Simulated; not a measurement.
# C₁₀H₁₉N₂Sc: a spread of methods and bases, part 2 of 2

Gaussian basis; the settings change from run to run.

## Step 6: SPW92/cc-pVTZ-DK

File in.yaml:

```yaml
crystal:
  periodic: [false, false, false]
  atoms:
    - {symbol: C, position_ang: [-2.599946, -1.444097, -0.079951]}
    - {symbol: N, position_ang: [-1.682981, -0.413188, 0.301847]}
    - {symbol: C, position_ang: [-2.157360, 0.354068, 1.423056]}
    - {symbol: Sc, position_ang: [0.173132, 0.191990, -0.114723]}
    - {symbol: N, position_ang: [0.304864, 2.157423, -0.522369]}
    - {symbol: C, position_ang: [1.456498, 2.969557, -0.817058]}
    - {symbol: C, position_ang: [-0.890639, 2.966553, -0.575665]}
    - {symbol: C, position_ang: [2.594933, -0.255132, 0.173529]}
    - {symbol: C, position_ang: [2.282019, -0.539095, -1.166581]}
    - {symbol: C, position_ang: [1.409101, -1.656063, -1.177310]}
    - {symbol: C, position_ang: [1.190053, -2.075175, 0.152654]}
    - {symbol: C, position_ang: [0.400291, -3.260406, 0.595686]}
    - {symbol: C, position_ang: [1.906334, -1.186146, 0.986286]}
    - {symbol: H, position_ang: [-2.206955, -2.017609, -0.923938]}
    - {symbol: H, position_ang: [-3.576277, -1.036863, -0.389974]}
    - {symbol: H, position_ang: [-2.800735, -2.155142, 0.739151]}
    - {symbol: H, position_ang: [-3.078051, 0.920485, 1.203936]}
    - {symbol: H, position_ang: [-1.412139, 1.106776, 1.736369]}
    - {symbol: H, position_ang: [-2.362224, -0.271426, 2.307493]}
    - {symbol: H, position_ang: [1.379688, 3.442408, -1.809980]}
    - {symbol: H, position_ang: [1.578944, 3.789395, -0.089970]}
    - {symbol: H, position_ang: [2.373669, 2.378199, -0.804041]}
    - {symbol: H, position_ang: [-0.874486, 3.781364, 0.167204]}
    - {symbol: H, position_ang: [-1.014695, 3.442226, -1.561936]}
    - {symbol: H, position_ang: [-1.786036, 2.366180, -0.393234]}
    - {symbol: H, position_ang: [3.228202, 0.546374, 0.526250]}
    - {symbol: H, position_ang: [2.634506, 0.001447, -2.033402]}
    - {symbol: H, position_ang: [0.996924, -2.130653, -2.058799]}
    - {symbol: H, position_ang: [-0.111804, -3.071747, 1.541034]}
    - {symbol: H, position_ang: [1.052998, -4.127194, 0.739497]}
    - {symbol: H, position_ang: [-0.354278, -3.537304, -0.141979]}
    - {symbol: H, position_ang: [1.946441, -1.237232, 2.066908]}
basis:
  gaussian: {orbitals: cc-pVTZ-DK}
hamiltonian: {xc: {name: SPW92}}
output: {forces: true}
```

Launch:

```bash
> dft run in.yaml --threads 11 --pin off --events-out ev --progress --plain --max-ram 110592MiB --backend cuda --devices 0, --max-vram 75GiB
```

What it wrote (excerpt; [...] marks lines left out):

```text
Functional definition: SPW92
  name "SPW92"
  cite "Dirac, Proc. Camb. Phil. Soc. 26, 376 (1930) doi:10.1017/S0305004100016108"
  cite "Slater, Phys. Rev. 81, 385 (1951) doi:10.1103/PhysRev.81.385"
  cite "Perdew & Wang, Phys. Rev. B 45, 13244 (1992) doi:10.1103/PhysRevB.45.13244"
[...]
3591 factors; their error is unknown
[...]
mean field -34292.52458177 eV, -1260.2270340722 hartree, gradient 2.8e-5 eV, S^2 0.000000; 0 other end points of the search recorded, 0 dependent functions left out
[...]
reference -34292.52466366 eV, -1260.2270370814 hartree; 57, 57 occupied and 637, 637 virtual orbitals, 3591 factors
Total energy: -34292.52466366 eV, -1260.2270370814 hartree
Relativity: scalar
Atom 0 at    -2.599946    -1.444097    -0.079951 Å, force     0.394565     0.390122     0.146765 eV/Å
Atom 1 at    -1.682981    -0.413188     0.301847 Å, force    -0.018598    -0.006846     0.015590 eV/Å
[...]
Atom 22 at    -0.874486     3.781364     0.167204 Å, force     0.037158     0.233076     0.193797 eV/Å
Atom 23 at    -1.014695     3.442226    -1.561936 Å, force    -0.002705     0.127208    -0.273009 eV/Å
Atom 24 at    -1.786036     2.366180    -0.393234 Å, force    -0.280141    -0.234927     0.080544 eV/Å
Atom 25 at     3.228202     0.546374     0.526250 Å, force     0.201526     0.267675     0.105778 eV/Å
Atom 26 at     2.634506     0.001447    -2.033402 Å, force     0.113436     0.175390    -0.269944 eV/Å
Atom 27 at     0.996924    -2.130653    -2.058799 Å, force    -0.133025    -0.154706    -0.264504 eV/Å
Atom 28 at    -0.111804    -3.071747     1.541034 Å, force    -0.147545     0.062126     0.264307 eV/Å
Atom 29 at     1.052998    -4.127194     0.739497 Å, force     0.157622    -0.232564     0.037610 eV/Å
Atom 30 at    -0.354278    -3.537304    -0.141979 Å, force    -0.237979    -0.065863    -0.224336 eV/Å
Atom 31 at     1.946441    -1.237232     2.066908 Å, force     0.006733    -0.025797     0.330047 eV/Å
Dipole moment:    -0.141361    -0.049022     0.107979 e Å
```

Run time: 9.6 s. Hardware: 1 × H100 with 11 threads of AMD EPYC 7R13, shared host; peak host memory 1.4 GiB.

Largest force 0.623 eV/Å, dipole 0.89 D.

## Step 7: revPBE0/aug-cc-pVDZ

Set apart from the defaults: unrestricted orbitals, atoms shaken by 0.03 Å.

File in.yaml:

```yaml
crystal:
  periodic: [false, false, false]
  atoms:
    - {symbol: C, position_ang: [-2.633688, -1.466959, -0.082039]}
    - {symbol: N, position_ang: [-1.690571, -0.415545, 0.293338]}
    - {symbol: C, position_ang: [-2.170711, 0.287194, 1.385961]}
    - {symbol: Sc, position_ang: [0.158718, 0.196192, -0.149285]}
    - {symbol: N, position_ang: [0.327205, 2.192008, -0.530374]}
    - {symbol: C, position_ang: [1.460285, 2.934473, -0.839857]}
    - {symbol: C, position_ang: [-0.839968, 2.946257, -0.545009]}
    - {symbol: C, position_ang: [2.598855, -0.219975, 0.199336]}
    - {symbol: C, position_ang: [2.266860, -0.532435, -1.149349]}
    - {symbol: C, position_ang: [1.494980, -1.617465, -1.237484]}
    - {symbol: C, position_ang: [1.178422, -2.083722, 0.152437]}
    - {symbol: C, position_ang: [0.427756, -3.249620, 0.602233]}
    - {symbol: C, position_ang: [1.935779, -1.180395, 1.041661]}
    - {symbol: H, position_ang: [-2.207259, -2.034242, -0.910171]}
    - {symbol: H, position_ang: [-3.550911, -1.009986, -0.354483]}
    - {symbol: H, position_ang: [-2.769554, -2.111594, 0.734338]}
    - {symbol: H, position_ang: [-3.114411, 0.861417, 1.252711]}
    - {symbol: H, position_ang: [-1.452439, 1.092758, 1.755799]}
    - {symbol: H, position_ang: [-2.362776, -0.288370, 2.269724]}
    - {symbol: H, position_ang: [1.317005, 3.436825, -1.830116]}
    - {symbol: H, position_ang: [1.505701, 3.810778, -0.107225]}
    - {symbol: H, position_ang: [2.373004, 2.403073, -0.793606]}
    - {symbol: H, position_ang: [-0.931126, 3.755786, 0.165281]}
    - {symbol: H, position_ang: [-1.043388, 3.401246, -1.525273]}
    - {symbol: H, position_ang: [-1.776189, 2.377819, -0.401758]}
    - {symbol: H, position_ang: [3.195301, 0.577489, 0.549114]}
    - {symbol: H, position_ang: [2.664803, -0.028895, -2.043619]}
    - {symbol: H, position_ang: [1.046758, -2.100174, -2.046542]}
    - {symbol: H, position_ang: [-0.089852, -3.046128, 1.536199]}
    - {symbol: H, position_ang: [0.995789, -4.137317, 0.712346]}
    - {symbol: H, position_ang: [-0.318403, -3.559767, -0.147596]}
    - {symbol: H, position_ang: [1.954849, -1.306998, 2.052831]}
basis:
  gaussian: {orbitals: aug-cc-pVDZ}
magnetization: {spin_polarized: true, initial_magnetization: 0}
hamiltonian: {xc: {name: revPBE0}}
output: {forces: true}
```

Launched as before.

What it wrote (excerpt; [...] marks lines left out):

```text
Functional definition: revPBE0
  name "revPBE0"
  cite "Zhang & Yang, Phys. Rev. Lett. 80, 890 (1998) doi:10.1103/PhysRevLett.80.890"
  cite "Adamo & Barone, J. Chem. Phys. 110, 6158 (1999) doi:10.1063/1.478522"
  cite "Perdew, Burke & Ernzerhof, Phys. Rev. Lett. 77, 3865 (1996) doi:10.1103/PhysRevLett.77.3865"
[...]
5015 factors; integrals over basis functions are off by at most 6.1e-4 eV
[...]
mean field -34354.37585268 eV, -1262.5000263537 hartree, gradient 3.9e-5 eV, S^2 0.000000; 0 other end points of the search recorded, 0 dependent functions left out
[...]
reference -34354.37600071 eV, -1262.5000317936 hartree; 57, 57 occupied and 449, 449 virtual orbitals, 5015 factors
Total energy: -34354.37600071 eV, -1262.5000317936 hartree
Atom 0 at    -2.633688    -1.466959    -0.082039 Å, force     2.267492     1.130186    -0.839514 eV/Å
[...]
Atom 22 at    -0.931126     3.755786     0.165281 Å, force     0.419939     0.786698     0.786806 eV/Å
Atom 23 at    -1.043388     3.401246    -1.525273 Å, force     0.214735     0.392888    -0.458900 eV/Å
Atom 24 at    -1.776189     2.377819    -0.401758 Å, force     0.302714    -0.417560     0.202528 eV/Å
Atom 25 at     3.195301     0.577489     0.549114 Å, force     0.766741     0.940818     0.261688 eV/Å
Atom 26 at     2.664803    -0.028895    -2.043619 Å, force    -0.110852     0.133804     0.464021 eV/Å
Atom 27 at     1.046758    -2.100174    -2.046542 Å, force    -0.493781    -0.629920    -1.750705 eV/Å
Atom 28 at    -0.089852    -3.046128     1.536199 Å, force    -0.213484    -0.057979     0.299998 eV/Å
Atom 29 at     0.995789    -4.137317     0.712346 Å, force     1.207349    -1.062872     0.399753 eV/Å
Atom 30 at    -0.318403    -3.559767    -0.147596 Å, force    -0.200915     0.243126     0.120423 eV/Å
Atom 31 at     1.954849    -1.306998     2.052831 Å, force     0.174113    -0.036185     3.046733 eV/Å
Dipole moment:    -0.095878    -0.248791     0.057496 e Å
```

Wall time 14 s (1 × H100 with 11 threads of AMD EPYC 7R13, shared host); peak host memory 1.6 GiB.

Largest force 5.924 eV/Å, dipole 1.31 D, ⟨S²⟩ 0.000.

## Step 8: LC-wPBE/cc-pVDZ

Options: charge +1, multiplicity 2.

File in.yaml:

```yaml
crystal:
  periodic: [false, false, false]
  atoms:
    - {symbol: C, position_ang: [-2.599946, -1.444097, -0.079951]}
    - {symbol: N, position_ang: [-1.682981, -0.413188, 0.301847]}
    - {symbol: C, position_ang: [-2.157360, 0.354068, 1.423056]}
    - {symbol: Sc, position_ang: [0.173132, 0.191990, -0.114723]}
    - {symbol: N, position_ang: [0.304864, 2.157423, -0.522369]}
    - {symbol: C, position_ang: [1.456498, 2.969557, -0.817058]}
    - {symbol: C, position_ang: [-0.890639, 2.966553, -0.575665]}
    - {symbol: C, position_ang: [2.594933, -0.255132, 0.173529]}
    - {symbol: C, position_ang: [2.282019, -0.539095, -1.166581]}
    - {symbol: C, position_ang: [1.409101, -1.656063, -1.177310]}
    - {symbol: C, position_ang: [1.190053, -2.075175, 0.152654]}
    - {symbol: C, position_ang: [0.400291, -3.260406, 0.595686]}
    - {symbol: C, position_ang: [1.906334, -1.186146, 0.986286]}
    - {symbol: H, position_ang: [-2.206955, -2.017609, -0.923938]}
    - {symbol: H, position_ang: [-3.576277, -1.036863, -0.389974]}
    - {symbol: H, position_ang: [-2.800735, -2.155142, 0.739151]}
    - {symbol: H, position_ang: [-3.078051, 0.920485, 1.203936]}
    - {symbol: H, position_ang: [-1.412139, 1.106776, 1.736369]}
    - {symbol: H, position_ang: [-2.362224, -0.271426, 2.307493]}
    - {symbol: H, position_ang: [1.379688, 3.442408, -1.809980]}
    - {symbol: H, position_ang: [1.578944, 3.789395, -0.089970]}
    - {symbol: H, position_ang: [2.373669, 2.378199, -0.804041]}
    - {symbol: H, position_ang: [-0.874486, 3.781364, 0.167204]}
    - {symbol: H, position_ang: [-1.014695, 3.442226, -1.561936]}
    - {symbol: H, position_ang: [-1.786036, 2.366180, -0.393234]}
    - {symbol: H, position_ang: [3.228202, 0.546374, 0.526250]}
    - {symbol: H, position_ang: [2.634506, 0.001447, -2.033402]}
    - {symbol: H, position_ang: [0.996924, -2.130653, -2.058799]}
    - {symbol: H, position_ang: [-0.111804, -3.071747, 1.541034]}
    - {symbol: H, position_ang: [1.052998, -4.127194, 0.739497]}
    - {symbol: H, position_ang: [-0.354278, -3.537304, -0.141979]}
    - {symbol: H, position_ang: [1.946441, -1.237232, 2.066908]}
basis:
  gaussian: {orbitals: cc-pVDZ}
total_charge: 1
magnetization: {spin_polarized: true, initial_magnetization: 1}
hamiltonian: {xc: {name: LC-wPBE}}
```

Launched as before.

What it wrote (excerpt; [...] marks lines left out):

```text
Functional definition: LC-wPBE
  name "LC-wPBE"
  cite "Vydrov & Scuseria, J. Chem. Phys. 125, 234109 (2006) doi:10.1063/1.2409292"
  cite "Heyd & Scuseria, J. Chem. Phys. 120, 7274 (2004) doi:10.1063/1.1668634"
  cite "Ernzerhof & Perdew, J. Chem. Phys. 109, 3313 (1998) doi:10.1063/1.476928"
  cite "Perdew, Burke & Ernzerhof, Phys. Rev. Lett. 77, 3865 (1996) doi:10.1103/PhysRevLett.77.3865"
  parent pbe
[...]
3735 factors; their error is unknown
1219 factors; integrals over basis functions are off by at most 1.4e-5 eV
[...]
mean field -34342.46534995 eV, -1262.0623234514 hartree, gradient 5.5e-5 eV, S^2 0.754837; 2 other end points of the search recorded, 0 dependent functions left out
reference -34342.46534996 eV, -1262.0623234520 hartree; 57, 56 occupied and 249, 250 virtual orbitals, 3735 factors
Total energy: -34342.46534996 eV, -1262.0623234520 hartree
```

It took 9.1 s on 1 × H100 with 11 threads of AMD EPYC 7R13, shared host; peak host memory 1.1 GiB.

⟨S²⟩ 0.755.

## Step 9: LC-wPBE/6-31G*

Options: multiplicity 3, atoms shaken by 0.08 Å, high accuracy.

File in.yaml:

```yaml
crystal:
  periodic: [false, false, false]
  atoms:
    - {symbol: C, position_ang: [-2.581371, -1.519980, -0.146279]}
    - {symbol: N, position_ang: [-1.760744, -0.474328, 0.338569]}
    - {symbol: C, position_ang: [-2.103434, 0.224898, 1.395629]}
    - {symbol: Sc, position_ang: [0.225675, 0.314368, 0.060385]}
    - {symbol: N, position_ang: [0.137861, 2.206481, -0.546694]}
    - {symbol: C, position_ang: [1.385539, 2.978681, -0.856035]}
    - {symbol: C, position_ang: [-0.873053, 2.928374, -0.693339]}
    - {symbol: C, position_ang: [2.565677, -0.250717, 0.038131]}
    - {symbol: C, position_ang: [2.280780, -0.435189, -1.162717]}
    - {symbol: C, position_ang: [1.420392, -1.712602, -1.184633]}
    - {symbol: C, position_ang: [1.185721, -2.073745, 0.134431]}
    - {symbol: C, position_ang: [0.411306, -3.295177, 0.511826]}
    - {symbol: C, position_ang: [1.874682, -1.082292, 1.039688]}
    - {symbol: H, position_ang: [-2.293902, -1.966339, -0.852301]}
    - {symbol: H, position_ang: [-3.556834, -1.017837, -0.423739]}
    - {symbol: H, position_ang: [-2.768007, -2.190288, 0.658022]}
    - {symbol: H, position_ang: [-2.969231, 0.811483, 1.289554]}
    - {symbol: H, position_ang: [-1.343479, 1.198279, 1.684300]}
    - {symbol: H, position_ang: [-2.376265, -0.207420, 2.294676]}
    - {symbol: H, position_ang: [1.432109, 3.277594, -1.804832]}
    - {symbol: H, position_ang: [1.539219, 3.756599, -0.125009]}
    - {symbol: H, position_ang: [2.324810, 2.250172, -0.848124]}
    - {symbol: H, position_ang: [-0.820633, 3.860461, 0.110956]}
    - {symbol: H, position_ang: [-0.894873, 3.551439, -1.673659]}
    - {symbol: H, position_ang: [-1.924767, 2.294971, -0.257527]}
    - {symbol: H, position_ang: [3.309815, 0.494371, 0.513042]}
    - {symbol: H, position_ang: [2.592268, 0.006531, -2.053709]}
    - {symbol: H, position_ang: [0.895322, -2.139322, -2.052435]}
    - {symbol: H, position_ang: [-0.200843, -3.030507, 1.494648]}
    - {symbol: H, position_ang: [1.048539, -4.214977, 0.797574]}
    - {symbol: H, position_ang: [-0.347348, -3.501718, -0.177324]}
    - {symbol: H, position_ang: [1.903008, -1.173006, 2.100494]}
basis:
  gaussian: {orbitals: "6-31G*"}
magnetization: {spin_polarized: true, initial_magnetization: 2}
hamiltonian: {xc: {name: LC-wPBE}}
accuracy: high
output: {forces: true}
```

Launch:

```bash
> dft run in.yaml --threads 11 --pin off --events-out ev --progress --plain --max-ram 110592MiB --backend cpu
```

What it wrote (excerpt; [...] marks lines left out):

```text
Functional definition: LC-wPBE
  name "LC-wPBE"
  cite "Vydrov & Scuseria, J. Chem. Phys. 125, 234109 (2006) doi:10.1063/1.2409292"
  cite "Heyd & Scuseria, J. Chem. Phys. 120, 7274 (2004) doi:10.1063/1.1668634"
  cite "Ernzerhof & Perdew, J. Chem. Phys. 109, 3313 (1998) doi:10.1063/1.476928"
  cite "Perdew, Burke & Ernzerhof, Phys. Rev. Lett. 77, 3865 (1996) doi:10.1103/PhysRevLett.77.3865"
  parent pbe
[...]
6462 factors; integrals over basis functions are off by at most 4.3e-8 eV
1418 factors; integrals over basis functions are off by at most 2.9e-9 eV
[...]
mean field -34338.05322276 eV, -1261.9001807682 hartree, gradient 3.5e-8 eV, S^2 2.009160; 6 other end points of the search recorded, 0 dependent functions left out
[...]
reference -34338.05322276 eV, -1261.9001807682 hartree; 58, 56 occupied and 196, 198 virtual orbitals, 6462 factors
[...]
Atom 22 at    -0.820633     3.860461     0.110956 Å, force    -0.701953    -1.280797    -1.298351 eV/Å
Atom 23 at    -0.894873     3.551439    -1.673659 Å, force    -1.070916    -1.257462     0.739518 eV/Å
Atom 24 at    -1.924767     2.294971    -0.257527 Å, force     2.405349     2.114022    -2.124897 eV/Å
Atom 25 at     3.309815     0.494371     0.513042 Å, force    -1.300638    -0.803399    -1.269882 eV/Å
Atom 26 at     2.592268     0.006531    -2.053709 Å, force     0.691358     0.961626    -1.208648 eV/Å
Atom 27 at     0.895322    -2.139322    -2.052435 Å, force     0.545567     0.143758     0.288093 eV/Å
Atom 28 at    -0.200843    -3.030507     1.494648 Å, force     1.261640    -0.708975    -1.670905 eV/Å
Atom 29 at     1.048539    -4.214977     0.797574 Å, force    -0.975432     1.447824    -0.760922 eV/Å
Atom 30 at    -0.347348    -3.501718    -0.177324 Å, force    -0.973074    -0.856848    -1.521596 eV/Å
Atom 31 at     1.903008    -1.173006     2.100494 Å, force     0.625657     0.161631     0.587558 eV/Å
Dipole moment:    -1.199056    -0.514604     0.353468 e Å
```

Wall time 78 s (11 threads of AMD EPYC 7R13, shared host); peak memory 3.7 GiB.

Largest force 14.326 eV/Å, dipole 6.49 D, ⟨S²⟩ 2.009.

## Step 10: The runs in one table

| level | charge | multiplicity | geometry | functions | energy (eV) | time |
| --- | --- | --- | --- | --- | --- | --- |
| B2GP-PLYP/6-31G | 0 | 3 | relaxed | 175 | -34319.817 | 72 s |
| HF/ANO-RCC-VTZP | 1 | 2 | relaxed | 685 | -34346.448 | 28 s |
| MP2/pcseg-2 | 1 | 2 | relaxed | 682 | -34307.769 | 29 s |
| HSE06/aug-pcseg-2 | -1 | 2 | shaken | 1070 | -34344.040 | 5.1 min |
| SPW92/cc-pVTZ-DK | 0 | 1 | relaxed | 694 | -34292.525 | 9.6 s |
| revPBE0/aug-cc-pVDZ | 0 | 1 | shaken | 506 | -34354.376 | 14 s |
| LC-wPBE/cc-pVDZ | 1 | 2 | relaxed | 306 | -34342.465 | 9.1 s |
| LC-wPBE/6-31G* | 0 | 3 | shaken | 254 | -34338.053 | 78 s |

## Step 11: Outcome

This closing draws on all 2 parts.

| quantity | value |
| --- | --- |
| runs | 8 |
| quickest | LC-wPBE/cc-pVDZ, 9.1 s |
| slowest | HSE06/aug-pcseg-2, 5.1 min |

What this shows: The runs differ in state or geometry as well as level, so their energies can't be set against each other. Run time spans a factor of 34, from LC-wPBE/cc-pVDZ to HSE06/aug-pcseg-2. The jobs differ in tasks and options as well as level. At the PBE0-D4/def2-TZVP geometry and in the same state, runs without warnings or point charges leave forces up to 0.62 eV/Å (SPW92/cc-pVTZ-DK), against 5.9 eV/Å where the atoms were moved.
